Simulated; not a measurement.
**Ni2O: what a guessed cell relaxes into**

Aim: relax a trial structure of Ni2O and see where it ends.

Method: DFT PBE, scalar-relativistic, plane waves, PAW.

**1. Starting point**

The structure is cubic, space group Fm-3m (No. 225). The conventional cell has a = 4.707 Å, b = 4.707 Å, c = 4.707 Å, α = 90.00°, β = 90.00°, γ = 90.00°. Around Ni (site symmetry -43m) lie 4 O at 2.04 Å. O (site symmetry m-3m) is surrounded by 8 Ni at 2.04 Å.

Coordinates:

```xyz
3
Lattice="0.0000 2.3535 2.3535 2.3535 0.0000 2.3535 2.3535 2.3535 0.0000" Properties=species:S:1:pos:R:3 pbc="T T T"
Ni    3.5302    3.5302    3.5302
Ni    1.1767    1.1767    1.1767
O     0.0000    0.0000    0.0000
```

A structure generator made this guess: species swapped into a database cell of YH2 (Fm-3m, No. 225), with O on the Y sites and Ni on the H sites. Its size is a rough estimate.

**2. The guess as it stands, on a coarse mesh**

input.yaml

```yaml
crystal:
  lattice:
    - [0.0, 2.35348444, 2.35348444]
    - [2.35348444, 0.0, 2.35348444]
    - [2.35348444, 2.35348444, 0.0]
  atoms:
    - { symbol: Ni, position: [0.75, 0.75, 0.75], spin: -2.0 }
    - { symbol: Ni, position: [0.25, 0.25, 0.25], spin: -2.0 }
    - { symbol: O, position: [0.0, 0.0, 0.0] }
basis:
  ecutwfc: 420
kpoints:
  mp_grid: { grid: [6, 6, 6] }
hamiltonian:
  xc: pbe
scf:
  occupations: { method: gaussian, width: 0.1 }
  lower_state_search: "off"
output:
  forces: true
  stress: true
  eigenvalues: true
  populations: true
magnetization:
  spin_polarized: true
```

On the command line:

```bash
$ dft run input.yaml --threads 1 --pin off --max-ram 2560MiB --backend cpu --events-out ev --progress --plain --runs-dir out
```

The program printed:

```text
Warning: RAYON_NUM_THREADS=1 ignored (pool sized by the plan → 1); use --threads N
Engine: dft, aarch64-unknown-linux-gnu
Pseudopotentials: kind: paw
Pseudopotential: Ni, paw, valence charge 18, recommended cutoff 420 eV (normal), Ni.paw
Pseudopotential: O, paw, valence charge 6, recommended cutoff 420 eV (normal), O.paw
Functional definition: PBE
  parameter kappa = 0.804
  parameter beta = 0.06672455060314922
  exchange = pbe_x(kappa = kappa, mu = beta*pi^2/3)
  correlation = pbe_c(beta = beta)
Crystal: 3 atoms, lattice volume = 26.071 Å³
Basis set: ecut = 420 eV, 531 PW (Γ), exchange–correlation on 48×48×48 points (8 copies of the dense FFT grid, shifted against one another)
Bands: 28, of which v1, the nominal top of the filled ones, is band 21 counted from 1 (20 counted from 0)
Symmetry: 48 space group operations
Space group: Fm-3m (ITA 225), of the structure as read, at distance tolerance 3.0e-5 Å
Magnetic group: BNS 225.116 (UNI 1618), of the structure as read, at distance tolerance 3.0e-5 Å
k-points: 16 of 216
Non-local potential: Ni, projectors of the file, l = 0: 3, l = 1: 2, l = 2: 3, l = 3: 1
Non-local potential: O, projectors of the file, l = 0: 2, l = 1: 2, l = 2: 1
PAW form: soft (Blöchl's): semilocal exchange-correlation on the pseudo side does not see the compensation charge
PAW one-centre angular grid: Ni, 590 points (default); XC on 64 Gauss nodes
PAW one-centre angular grid: O, 110 points (default); XC on 64 Gauss nodes
Initial density: superposition of atomic densities (chi_scale 0.1, normalization cell, long waves kept (reshape's long-wave potential 0.00 eV rms))
Starting moments: Σ|m| = 4 μB on 2 of 3 sites
Initial wavefunctions: pseudopotential atomic-orbital guess
Functional: x = pbe(κ = 0.804, μ = 0.2195149727645171), c = pbe(β = 0.06672455060314922)
SCF iter   1: F=—  HF=-12247.230819 eV  |F-HF|=—  |Δ(HF+E_count)|=         —  Δρ=3.62e-1 (↑3.62e-1 ↓9.54e-2)  dr2=3.20e1  dr2_m=7.44e0  M=-1.360 μB ∫|m|=1.406 μB  β_m=0.30  ethr=3.10e-3  ⟨swp⟩=5.1  Hψ=3177  notcnv=0
preconditioner: auto → Kerker (q_TF=auto, 2.954 Å⁻¹)  [metal: Δε(μ)=0.114 eV  Ē_g=14.027 eV  σ=0.100 eV  W_gap=0.47  n_scr=14 (ndim 8)  ℏωp=37.1 eV  f_vac=0.000  D(μ)=2.33/eV (n_scr^D=26)]
spin=Collinear: Kerker preconditioning applied to the charge; magnetization (m = ρ↑ − ρ↓) channel mixes plain (no charge-response kernel on spin).
SCF iter   2: F=—  HF=-12242.760469 eV  |F-HF|=—  |Δ(HF+E_count)|=    4.47e0  Δρ=1.17e-1 (↑1.17e-1 ↓1.02e-1)  dr2=5.63e-1  dr2_m=2.73e0  M=-2.282 μB ∫|m|=2.388 μB  β_m=0.30  ethr=3.10e-3  ⟨swp⟩=3.4  Hψ=2173  notcnv=0  defer=56
Mixer restart at iter 2: flushing history
spin-set hold released at iteration 2 (the charge has settled, or the pull on large starting moments outlasts its swing): the magnetisation degrees of freedom join the quasi-Newton model from the next iteration; the mixer history was flushed
SCF iter   3: F=—  HF=-12242.756424 eV  |F-HF|=—  |Δ(HF+E_count)|=   4.04e-3  Δρ=9.30e-2 (↑9.30e-2 ↓6.84e-2)  dr2=4.88e-1  dr2_m=1.48e0  M=-2.244 μB ∫|m|=2.365 μB  β_m=0.65  ethr=1.34e-3  ⟨swp⟩=2.4  Hψ=1332  notcnv=0  defer=51
SCF iter   4: F=—  HF=-12242.981175 eV  |F-HF|=—  |Δ(HF+E_count)|=   2.25e-1  Δρ=6.28e-2 (↑6.28e-2 ↓3.68e-2)  dr2=1.28e0  dr2_m=6.57e-2  M=-2.514 μB ∫|m|=2.588 μB  β_m=0.47  ethr=1.16e-3  ⟨swp⟩=2.6  Hψ=1551  notcnv=0  defer=51
SCF iter   5: F=—  HF=-12242.787542 eV  |F-HF|=—  |Δ(HF+E_count)|=   1.94e-1  Δρ=7.88e-3 (↑5.15e-3 ↓7.88e-3)  dr2=9.27e-3  dr2_m=5.46e-3  M=-2.237 μB ∫|m|=2.379 μB  β_m=0.65  ethr=1.16e-3  ⟨swp⟩=2.6  Hψ=1652  notcnv=0  defer=51
SCF iter   6: F=—  HF=-12242.801321 eV  |F-HF|=—  |Δ(HF+E_count)|=   1.38e-2  Δρ=7.96e-3 (↑7.96e-3 ↓4.51e-3)  dr2=1.76e-2  dr2_m=1.79e-3  M=-2.267 μB ∫|m|=2.407 μB  β_m=0.82  ethr=2.21e-5  ⟨swp⟩=2.2  Hψ=1368  notcnv=0  defer=51
SCF iter   7: F=—  HF=-12242.800552 eV  |F-HF|=—  |Δ(HF+E_count)|=   7.69e-4  Δρ=7.70e-4 (↑7.70e-4 ↓4.57e-4)  dr2=6.49e-5  dr2_m=6.99e-5  M=-2.255 μB ∫|m|=2.400 μB  β_m=0.81  ethr=2.21e-5  ⟨swp⟩=2.1  Hψ=1241  notcnv=0  defer=51
SCF iter   8: F=—  HF=-12242.800654 eV  |F-HF|=—  |Δ(HF+E_count)|=   1.02e-4  Δρ=4.25e-4 (↑4.25e-4 ↓3.26e-4)  dr2=7.56e-5  dr2_m=1.01e-5  M=-2.254 μB ∫|m|=2.399 μB  β_m=0.91  ethr=1.55e-7  ⟨swp⟩=2.1  Hψ=1567  notcnv=0  defer=51
SCF iter   9: F=—  HF=-12242.800655 eV  |F-HF|=—  |Δ(HF+E_count)|=   4.55e-7  Δρ=1.68e-4 (↑1.68e-4 ↓9.10e-5)  dr2=1.10e-5  dr2_m=1.55e-6  M=-2.255 μB ∫|m|=2.401 μB  β_m=0.94  ethr=1.55e-7  ⟨swp⟩=1.6  Hψ=1031  notcnv=0  defer=51
SCF iter  10: F=—  HF=-12242.800655 eV  |F-HF|=—  |Δ(HF+E_count)|=   4.76e-7  Δρ=2.19e-5 (↑2.19e-5 ↓1.97e-5)  dr2=3.02e-7  dr2_m=3.89e-8  M=-2.256 μB ∫|m|=2.401 μB  β_m=0.97  ethr=2.63e-8  ⟨swp⟩=1.5  Hψ=996  notcnv=0  defer=51
SCF iter  11: F=-12242.800655 eV  HF=-12242.800655 eV  |F-HF|=1.85e-8  |Δ(HF+E_count)|=   4.51e-8  Δρ=8.26e-6 (↑8.26e-6 ↓4.13e-6)  dr2=2.65e-8  dr2_m=1.33e-9  M=-2.256 μB ∫|m|=2.401 μB  ethr=2.38e-10  ⟨swp⟩=9.6  Hψ=4176  notcnv=0
SCF 1 converged in 11 iterations: F = -12242.800655 eV  dr2 = 2.65e-8
SCF converged after 11 iterations
Magnetization: -2.2559 μB (19.8720 up, 22.1280 down)
Absolute magnetization: 2.4033 μB (∫|ρ↑−ρ↓|, with the PAW one-centre terms)
Spin contamination: 0.0143 ħ² per cell (⟨S²⟩ above its minimum at these occupations)
Per-site moments (μB) at R_I (Å): [(-0.9761388494915252, 0.8407481413861997), (-0.9761388494915255, 0.8407481413861997), (-0.35087698380506527, 0.8407481413861997)]
Free energy (F): -12242.800655 eV
Harris-Foulkes:  -12242.800655 eV  (|F-HF|=1.85e-8)
Internal energy: -12242.791690 eV  (E = F + TS)
E sigma→0 (E₀):  -12242.796172 eV
Entropy (-TS):   -0.008965 eV (-2.988 meV/atom)
Fermi energy:    18.997941 eV
--- Per-component energies (eV) ---
  E_band       = -508.403483
  E_kinetic    = 749.003339
  E_local      = -7329.844558  (includes V_loc(G=0)·N_el)
  E_nonlocal   = 1343.719540
  E_hartree    = 3078.167563
  E_xc         = -243.076336
  E_vxc        = -312.700912  (∫ρ·V_xc dr)
  E_paw        = -3433.799267  (= ΣΔE_a)
  E_vpaw       = -1114.904801  (= ΣTr[D̂ρ^β])
  E_aug_tail   = 0.003196  (compensation charges beyond the density's cutoff)
  E_ewald      = -6406.965166
  E_smearing   = -0.008965  (= −TS)
  E_closure    = 0.000000  (closes the sum)
  Σ components = -12242.800655   (vs F -12242.800655, Δ=0.00e0)
--- Forces (eV/Å), atoms counted from 1 ---
  atom   1  Ni     0.00000000     0.00000000     0.00000000
  atom   2  Ni     0.00000000     0.00000000     0.00000000
  atom   3  O     -0.00000000     0.00000000     0.00000000
  max |Σ_I F_I| component: 2.31e-17 eV/Å
--- Stress (GPa, compression-positive) ---
       50.185512      -0.000000      -0.000000
       -0.000000      50.185512       0.000000
        0.000000       0.000000      50.185512
  P = ⅓ Tr σ = 50.1855 GPa (501.855 kbar)
--- Band table (eV; the first three rows and the last of 32) ---
  k-point 0 ↑: bands = ["-83.7870", "-83.7124", "-44.3107", "-44.3107", "-44.3107", "-44.1325", "-44.1325", "-44.1325", "-2.6446", "11.2233", "11.2233", "11.2233", "15.2860", "15.2860", "15.4780", "18.7486", "18.7486", "18.7486", "19.3970", "19.3970", "19.3970", "19.7689", "19.7689", "27.9900", "27.9900", "27.9900", "35.2287", "35.2287"]
  k-point 1 ↑: bands = ["-83.7819", "-83.7173", "-44.3008", "-44.2992", "-44.2992", "-44.1468", "-44.1449", "-44.1449", "-2.4978", "10.6582", "11.3347", "11.3347", "15.4771", "15.4771", "16.6873", "18.0049", "18.4075", "18.4075", "19.2520", "19.2520", "19.5412", "19.5889", "19.5889", "26.4362", "28.6471", "28.6471", "34.3948", "34.3948"]
  k-point 2 ↑: bands = ["-83.7680", "-83.7307", "-44.2727", "-44.2676", "-44.2676", "-44.1840", "-44.1785", "-44.1785", "-2.1960", "10.0077", "11.5668", "11.5668", "16.0497", "16.0497", "17.0224", "17.8188", "17.8188", "18.2661", "18.2661", "18.4797", "19.5313", "19.7625", "19.7625", "24.3913", "29.4226", "29.4226", "33.7715", "34.5330"]
  k-point 15 ↓: bands = ["-84.9802", "-84.9682", "-45.5427", "-45.5290", "-45.4689", "-45.3613", "-45.3027", "-45.2937", "-2.4502", "9.7859", "10.8522", "11.4170", "14.4698", "15.0842", "15.1896", "16.6477", "16.8452", "16.8594", "17.1027", "17.6117", "18.0520", "18.2872", "22.9471", "25.6781", "26.1804", "26.4448", "31.8501", "37.1323"]
--- Löwdin populations: 3 sites ---
  site symbol       q [e]    m [muB]
     0     Ni     17.3894    -0.9370
     1     Ni     17.3894    -0.9370
     2      O      6.8604    -0.4293
  spilling = 0.008588 (of n_electrons = 42.000000)
```

Wall time 1.8 s (1 thread of Arm Neoverse V2, shared host); peak memory 0.28 GiB.

Per atom:

```csv
atom,moment in the atom's sphere (μB),Löwdin electrons
Ni1,-0.98,17.39
Ni2,-0.98,17.39
O3,-0.35,6.86
```

The Löwdin counts miss 0.36 of the 42 electrons, which the atomic orbitals do not span, so they are no charges.

From the probe: pressure 50.2 GPa, largest force 0.00 eV/Å, gap on this mesh none (metal). A cheap, loose relaxation comes first.

**3. Rough relaxation on the coarse mesh**

Changes to input.yaml since step 2:

```diff
@@ -25 +25,6 @@
   spin_polarized: true
+relax:
+  adjacent_minimum: "off"
+  f_tol: 0.04
+  max_steps: 70
+  cell: { stress_tol: 0.4 }
```

On the command line:

```bash
$ dft run input.yaml --threads 1 --pin off --max-ram 2560MiB --backend cpu --events-out ev --progress --plain --runs-dir out
```

The program printed:

```text
Warning: RAYON_NUM_THREADS=1 ignored (pool sized by the plan → 1); use --threads N
[... 9 set-up lines as earlier in the session ...]
Crystal: 3 atoms, lattice volume = 26.071 Å³
Basis set: ecut = 420 eV, 531 PW (Γ), exchange–correlation on 48×48×48 points (8 copies of the dense FFT grid, shifted against one another)
Bands: 28, of which v1, the nominal top of the filled ones, is band 21 counted from 1 (20 counted from 0)
[... 2 set-up lines as earlier in the session ...]
Magnetic group: BNS 225.116 (UNI 1618), of the structure as read, at distance tolerance 3.0e-5 Å
k-points: 16 of 216
[... 6 set-up lines as earlier in the session ...]
Starting moments: Σ|m| = 4 μB on 2 of 3 sites
[... 2 set-up lines as earlier in the session ...]
SCF iter   1: F=—  HF=-12247.230820 eV  |F-HF|=—  |Δ(HF+E_count)|=         —  Δρ=3.62e-1 (↑3.62e-1 ↓9.54e-2)  dr2=3.20e1  dr2_m=7.44e0  M=-1.360 μB ∫|m|=1.406 μB  β_m=0.30  ethr=3.10e-3  ⟨swp⟩=5.0  Hψ=3176  notcnv=0
preconditioner: auto → Kerker (q_TF=auto, 2.954 Å⁻¹)  [metal: Δε(μ)=0.114 eV  Ē_g=14.027 eV  σ=0.100 eV  W_gap=0.47  n_scr=14 (ndim 8)  ℏωp=37.1 eV  f_vac=0.000  D(μ)=2.33/eV (n_scr^D=26)]
spin=Collinear: Kerker preconditioning applied to the charge; magnetization (m = ρ↑ − ρ↓) channel mixes plain (no charge-response kernel on spin).
SCF iter   2: F=—  HF=-12242.760461 eV  |F-HF|=—  |Δ(HF+E_count)|=    4.47e0  Δρ=1.17e-1 (↑1.17e-1 ↓1.02e-1)  dr2=5.63e-1  dr2_m=2.73e0  M=-2.282 μB ∫|m|=2.388 μB  β_m=0.30  ethr=3.10e-3  ⟨swp⟩=3.4  Hψ=2173  notcnv=0  defer=56
Mixer restart at iter 2: flushing history
spin-set hold released at iteration 2 (the charge has settled, or the pull on large starting moments outlasts its swing): the magnetisation degrees of freedom join the quasi-Newton model from the next iteration; the mixer history was flushed
SCF iter   3: F=—  HF=-12242.756438 eV  |F-HF|=—  |Δ(HF+E_count)|=   4.02e-3  Δρ=9.30e-2 (↑9.30e-2 ↓6.84e-2)  dr2=4.88e-1  dr2_m=1.48e0  M=-2.244 μB ∫|m|=2.365 μB  β_m=0.65  ethr=1.34e-3  ⟨swp⟩=2.4  Hψ=1332  notcnv=0  defer=51
SCF iter   4: F=—  HF=-12242.981269 eV  |F-HF|=—  |Δ(HF+E_count)|=   2.25e-1  Δρ=6.28e-2 (↑6.28e-2 ↓3.69e-2)  dr2=1.28e0  dr2_m=6.57e-2  M=-2.514 μB ∫|m|=2.588 μB  β_m=0.47  ethr=1.16e-3  ⟨swp⟩=2.6  Hψ=1551  notcnv=0  defer=51
SCF iter   5: F=—  HF=-12242.787532 eV  |F-HF|=—  |Δ(HF+E_count)|=   1.94e-1  Δρ=7.89e-3 (↑5.15e-3 ↓7.89e-3)  dr2=9.27e-3  dr2_m=5.47e-3  M=-2.237 μB ∫|m|=2.379 μB  β_m=0.65  ethr=1.16e-3  ⟨swp⟩=2.6  Hψ=1652  notcnv=0  defer=51
SCF iter   6: F=—  HF=-12242.801320 eV  |F-HF|=—  |Δ(HF+E_count)|=   1.38e-2  Δρ=7.97e-3 (↑7.97e-3 ↓4.51e-3)  dr2=1.76e-2  dr2_m=1.80e-3  M=-2.267 μB ∫|m|=2.407 μB  β_m=0.82  ethr=2.21e-5  ⟨swp⟩=2.2  Hψ=1368  notcnv=0  defer=51
SCF iter   7: F=—  HF=-12242.800548 eV  |F-HF|=—  |Δ(HF+E_count)|=   7.72e-4  Δρ=7.71e-4 (↑7.71e-4 ↓4.57e-4)  dr2=6.50e-5  dr2_m=7.00e-5  M=-2.255 μB ∫|m|=2.400 μB  β_m=0.81  ethr=2.21e-5  ⟨swp⟩=2.1  Hψ=1241  notcnv=0  defer=51
SCF iter   8: F=—  HF=-12242.800654 eV  |F-HF|=—  |Δ(HF+E_count)|=   1.06e-4  Δρ=4.25e-4 (↑4.25e-4 ↓3.26e-4)  dr2=7.56e-5  dr2_m=1.01e-5  M=-2.254 μB ∫|m|=2.399 μB  β_m=0.91  ethr=1.55e-7  ⟨swp⟩=2.1  Hψ=1567  notcnv=0  defer=51
SCF iter   9: F=—  HF=-12242.800655 eV  |F-HF|=—  |Δ(HF+E_count)|=   4.64e-7  Δρ=1.68e-4 (↑1.68e-4 ↓9.12e-5)  dr2=1.10e-5  dr2_m=1.55e-6  M=-2.255 μB ∫|m|=2.401 μB  β_m=0.94  ethr=1.55e-7  ⟨swp⟩=1.6  Hψ=1041  notcnv=0  defer=51
SCF iter  10: F=—  HF=-12242.800655 eV  |F-HF|=—  |Δ(HF+E_count)|=   4.84e-7  Δρ=2.19e-5 (↑2.19e-5 ↓1.97e-5)  dr2=3.02e-7  dr2_m=3.89e-8  M=-2.256 μB ∫|m|=2.401 μB  β_m=0.97  ethr=2.63e-8  ⟨swp⟩=1.5  Hψ=996  notcnv=0  defer=51
SCF iter  11: F=-12242.800655 eV  HF=-12242.800655 eV  |F-HF|=1.87e-8  |Δ(HF+E_count)|=   4.54e-8  Δρ=8.28e-6 (↑8.28e-6 ↓4.16e-6)  dr2=2.67e-8  dr2_m=1.32e-9  M=-2.256 μB ∫|m|=2.401 μB  ethr=2.38e-10  ⟨swp⟩=9.6  Hψ=4205  notcnv=0
SCF 1 converged in 11 iterations: F = -12242.800655 eV  dr2 = 2.67e-8
relax step   1: F+E_penalty+E_count = -12242.80065503 eV  Δ(F+E_penalty+E_count) = +0.000e0 eV  max|allowed force component| = 9.252e-18 eV/Å  Δτ_max = 0.0000 Å  P = +50.186 GPa  Ω = 26.071 Å³  (11 SCF iters, dr2 threshold 1.00e-7 eV, accepted)
[... from here on, the SCF cycles and remarks between the steps are left out ...]
relax step   2: F+E_penalty+E_count = -12243.27137552 eV  Δ(F+E_penalty+E_count) = -4.707e-1 eV  max|allowed force component| = 9.098e-17 eV/Å  Δτ_max = 0.0000 Å  P = +27.035 GPa  Ω = 28.090 Å³  energy of the carried Pulay correction = -6.781e-3 eV  (10 SCF iters, dr2 threshold 3.00e-7 eV, accepted)
relax step   3: F+E_penalty+E_count = -12243.53191891 eV  Δ(F+E_penalty+E_count) = -2.605e-1 eV  max|allowed force component| = 5.089e-17 eV/Å  Δτ_max = 0.0000 Å  P = +5.376 GPa  Ω = 30.877 Å³  energy of the carried Pulay correction = -1.536e-2 eV  (10 SCF iters, dr2 threshold 3.00e-7 eV, accepted)
relax step   4: F+E_penalty+E_count = -12243.54417392 eV  Δ(F+E_penalty+E_count) = -1.226e-2 eV  max|allowed force component| = 4.780e-17 eV/Å  Δτ_max = 0.0000 Å  P = +0.662 GPa  Ω = 31.656 Å³  energy of the carried Pulay correction = -1.761e-2 eV  (7 SCF iters, dr2 threshold 3.00e-7 eV, accepted)
relax step   5: F+E_penalty+E_count = -12243.54409324 eV  Δ(F+E_penalty+E_count) = +8.069e-5 eV  max|allowed force component| = 5.397e-17 eV/Å  Δτ_max = 0.0000 Å  P = +0.021 GPa  Ω = 31.769 Å³  energy of the carried Pulay correction = -1.793e-2 eV  (5 SCF iters, dr2 threshold 3.00e-7 eV, accepted)
relax step   6: F+E_penalty+E_count = -12243.58917641 eV  Δ(F+E_penalty+E_count) = -4.508e-2 eV  max|allowed force component| = 6.168e-17 eV/Å  Δτ_max = 0.0000 Å  P = +2.112 GPa  Ω = 31.769 Å³  stress off target by 2.11e0 GPa  SCF on the basis re-selected at this cell (its energy is not comparable with the rows above)  (9 SCF iters)
relax step   7: F+E_penalty+E_count = -12243.59099916 eV  Δ(F+E_penalty+E_count) = -1.823e-3 eV  max|allowed force component| = 5.551e-17 eV/Å  Δτ_max = 0.0000 Å  P = +0.326 GPa  Ω = 32.143 Å³  energy of the carried Pulay correction = -1.003e-3 eV  (6 SCF iters, dr2 threshold 3.00e-7 eV, accepted)
relax step   8: F+E_penalty+E_count = -12243.59169663 eV  Δ(F+E_penalty+E_count) = -6.975e-4 eV  max|allowed force component| = 6.476e-17 eV/Å  Δτ_max = 0.0000 Å  P = +0.326 GPa  Ω = 32.143 Å³  stress off target by 3.26e-1 GPa  SCF on the basis re-selected at this cell (its energy is not comparable with the rows above)  (6 SCF iters)
basis re-selected at this cell: Δ(F+E_penalty+E_count) = -6.975e-4 eV, ΔP = -0.000 GPa vs the last step (what re-selecting the basis moved, of the pressure what is left beyond the Pulay correction that the steps carried, after the strain that the cell walked since its last selection, with what the two solves' SCF thresholds leave and, on support functions, any second-order correction that the steps lacked; it is no measure of the basis error at this ecutwfc). This SCF's stress stands 3.26e-1 GPa from its target on what of the cell is left free (relax.cell.stress_tol is 4.00e-1 GPa) and its largest allowed force component is 6.48e-17 eV/Å (relax.f_tol is 4.00e-2 eV/Å): within both
SCF converged after 6 iterations
Magnetization: -2.5212 μB (19.7394 up, 22.2606 down)
Absolute magnetization: 2.6284 μB (∫|ρ↑−ρ↓|, with the PAW one-centre terms)
Spin contamination: 0.0129 ħ² per cell (⟨S²⟩ above its minimum at these occupations)
Per-site moments (μB) at R_I (Å): [(-1.0759824724432956, 0.9015137733514466), (-1.0759824724432958, 0.9015137733514466), (-0.3928656559598529, 0.9015137733514466)]
Free energy (F): -12243.591697 eV
Harris-Foulkes:  -12243.591697 eV  (|F-HF|=3.69e-10)
Internal energy: -12243.584031 eV  (E = F + TS)
E sigma→0 (E₀):  -12243.587864 eV
Entropy (-TS):   -0.007666 eV (-2.555 meV/atom)
Fermi energy:    14.322923 eV
--- Per-component energies (eV) ---
  E_band       = -678.080117
  E_kinetic    = 736.165731
  E_local      = -8013.679116  (includes V_loc(G=0)·N_el)
  E_nonlocal   = 1340.863498
  E_hartree    = 3339.397947
  E_xc         = -238.720856
  E_vxc        = -306.669264  (∫ρ·V_xc dr)
  E_paw        = -3432.504490  (= ΣΔE_a)
  E_vpaw       = -1113.560644  (= ΣTr[D̂ρ^β])
  E_aug_tail   = 0.003358  (compensation charges beyond the density's cutoff)
  E_ewald      = -5975.110103
  E_smearing   = -0.007666  (= −TS)
  E_closure    = -0.000000  (closes the sum)
  Σ components = -12243.591697   (vs F -12243.591697, Δ=0.00e0)
--- Forces (eV/Å), atoms counted from 1 ---
  atom   1  Ni     0.00000000     0.00000000     0.00000000
  atom   2  Ni    -0.00000000    -0.00000000    -0.00000000
  atom   3  O     -0.00000000    -0.00000000    -0.00000000
  max |Σ_I F_I| component: 2.78e-17 eV/Å
--- Stress (GPa, compression-positive) ---
        0.325764       0.000000       0.000000
       -0.000000       0.325764      -0.000000
        0.000000      -0.000000       0.325764
  P = ⅓ Tr σ = 0.3258 GPa (3.258 kbar)
--- Band table (eV; the first three rows and the last of 32) ---
  k-point 0 ↑: bands = ["-88.0636", "-88.0344", "-48.5393", "-48.5393", "-48.5393", "-48.4548", "-48.4548", "-48.4548", "-5.3913", "8.4157", "8.4157", "8.4157", "10.9368", "11.7194", "11.7194", "14.2124", "14.2124", "14.2124", "14.7174", "14.7174", "14.7174", "14.9740", "14.9740", "22.4061", "22.4061", "22.4061", "29.0396", "29.0396"]
[... 3 lines left out ...]
--- Relaxed structure (6 steps of the walk, 6 accepted, 2 SCFs on fresh bases) ---
  F+E_penalty+E_count = -12243.59169663 eV   max|allowed force component| = 6.476e-17 eV/Å   (the final SCF, on the basis selected at the relaxed cell)
  cell:  # Å, volume = 32.1428 Å³
    - [-1.057289696825835e-33, 2.52358409562479, 2.52358409562479]
    - [2.52358409562479, 1.391673486484608e-33, 2.52358409562479]
    - [2.52358409562479, 2.52358409562479, 7.037982620437034e-34]
  atoms:
    - { symbol: Ni, position: [0.75, 0.75, 0.75] }
    - { symbol: Ni, position: [0.25, 0.25, 0.25] }
    - { symbol: O, position: [5.385083358709427e-34, -4.960556246048519e-34, -4.7301341884549065e-34] }
--- Löwdin populations: 3 sites ---
  site symbol       q [e]    m [muB]
     0     Ni     17.3983    -1.0565
     1     Ni     17.3983    -1.0565
     2      O      6.8673    -0.4580
  spilling = 0.008001 (of n_electrons = 42.000000)
```

It took 12 s on 1 thread of Arm Neoverse V2, shared host; peak memory 0.3 GiB.

Relaxation path:

| step | E - E(step 1) (eV/cell) | largest force component (eV/Å) | pressure (GPa) | volume (Å³) |
| --- | --- | --- | --- | --- |
| 1 | 0.0000 | 0.0000 | 50.19 | 26.07 |
| 2 | -0.4707 | 0.0000 | 27.03 | 28.09 |
| 3 | -0.7313 | 0.0000 | 5.38 | 30.88 |
| 4 | -0.7435 | 0.0000 | 0.66 | 31.66 |
| 5 | -0.7434 | 0.0000 | 0.02 | 31.77 |
| 6 | -0.7885 | 0.0000 | 2.11 | 31.77 |
| 7 | -0.7903 | 0.0000 | 0.33 | 32.14 |
| 8 | -0.7910 | 0.0000 | 0.33 | 32.14 |

Step 1 is the start. Steps 6, 8 each repeat the geometry before them on a plane-wave basis chosen anew, so the energy can jump there without any move.

Lengths and angles in the start's conventional setting:

|  | before | after | change |
| --- | --- | --- | --- |
| a (Å) | 4.707 | 5.047 | +7.2 % |
| b (Å) | 4.707 | 5.047 | +7.2 % |
| c (Å) | 4.707 | 5.047 | +7.2 % |
| volume (Å³/atom) | 8.69 | 10.71 | +23.3 % |
| shortest distance (Å) | 2.038 | 2.185 | +7.2 % |
| space group (0.01 Å) | Fm-3m | Fm-3m | same |

The run keeps the 48 symmetry operations of the start, so it could not have lowered the symmetry.

Site by site:

```csv
atom,moment in the atom's sphere (μB),Löwdin electrons
Ni1,-1.08,17.40
Ni2,-1.08,17.40
O3,-0.39,6.87
```

The Löwdin counts miss 0.34 of the 42 electrons, which the atomic orbitals do not span, so they are no charges.

(Continued in part 2 of 2.)
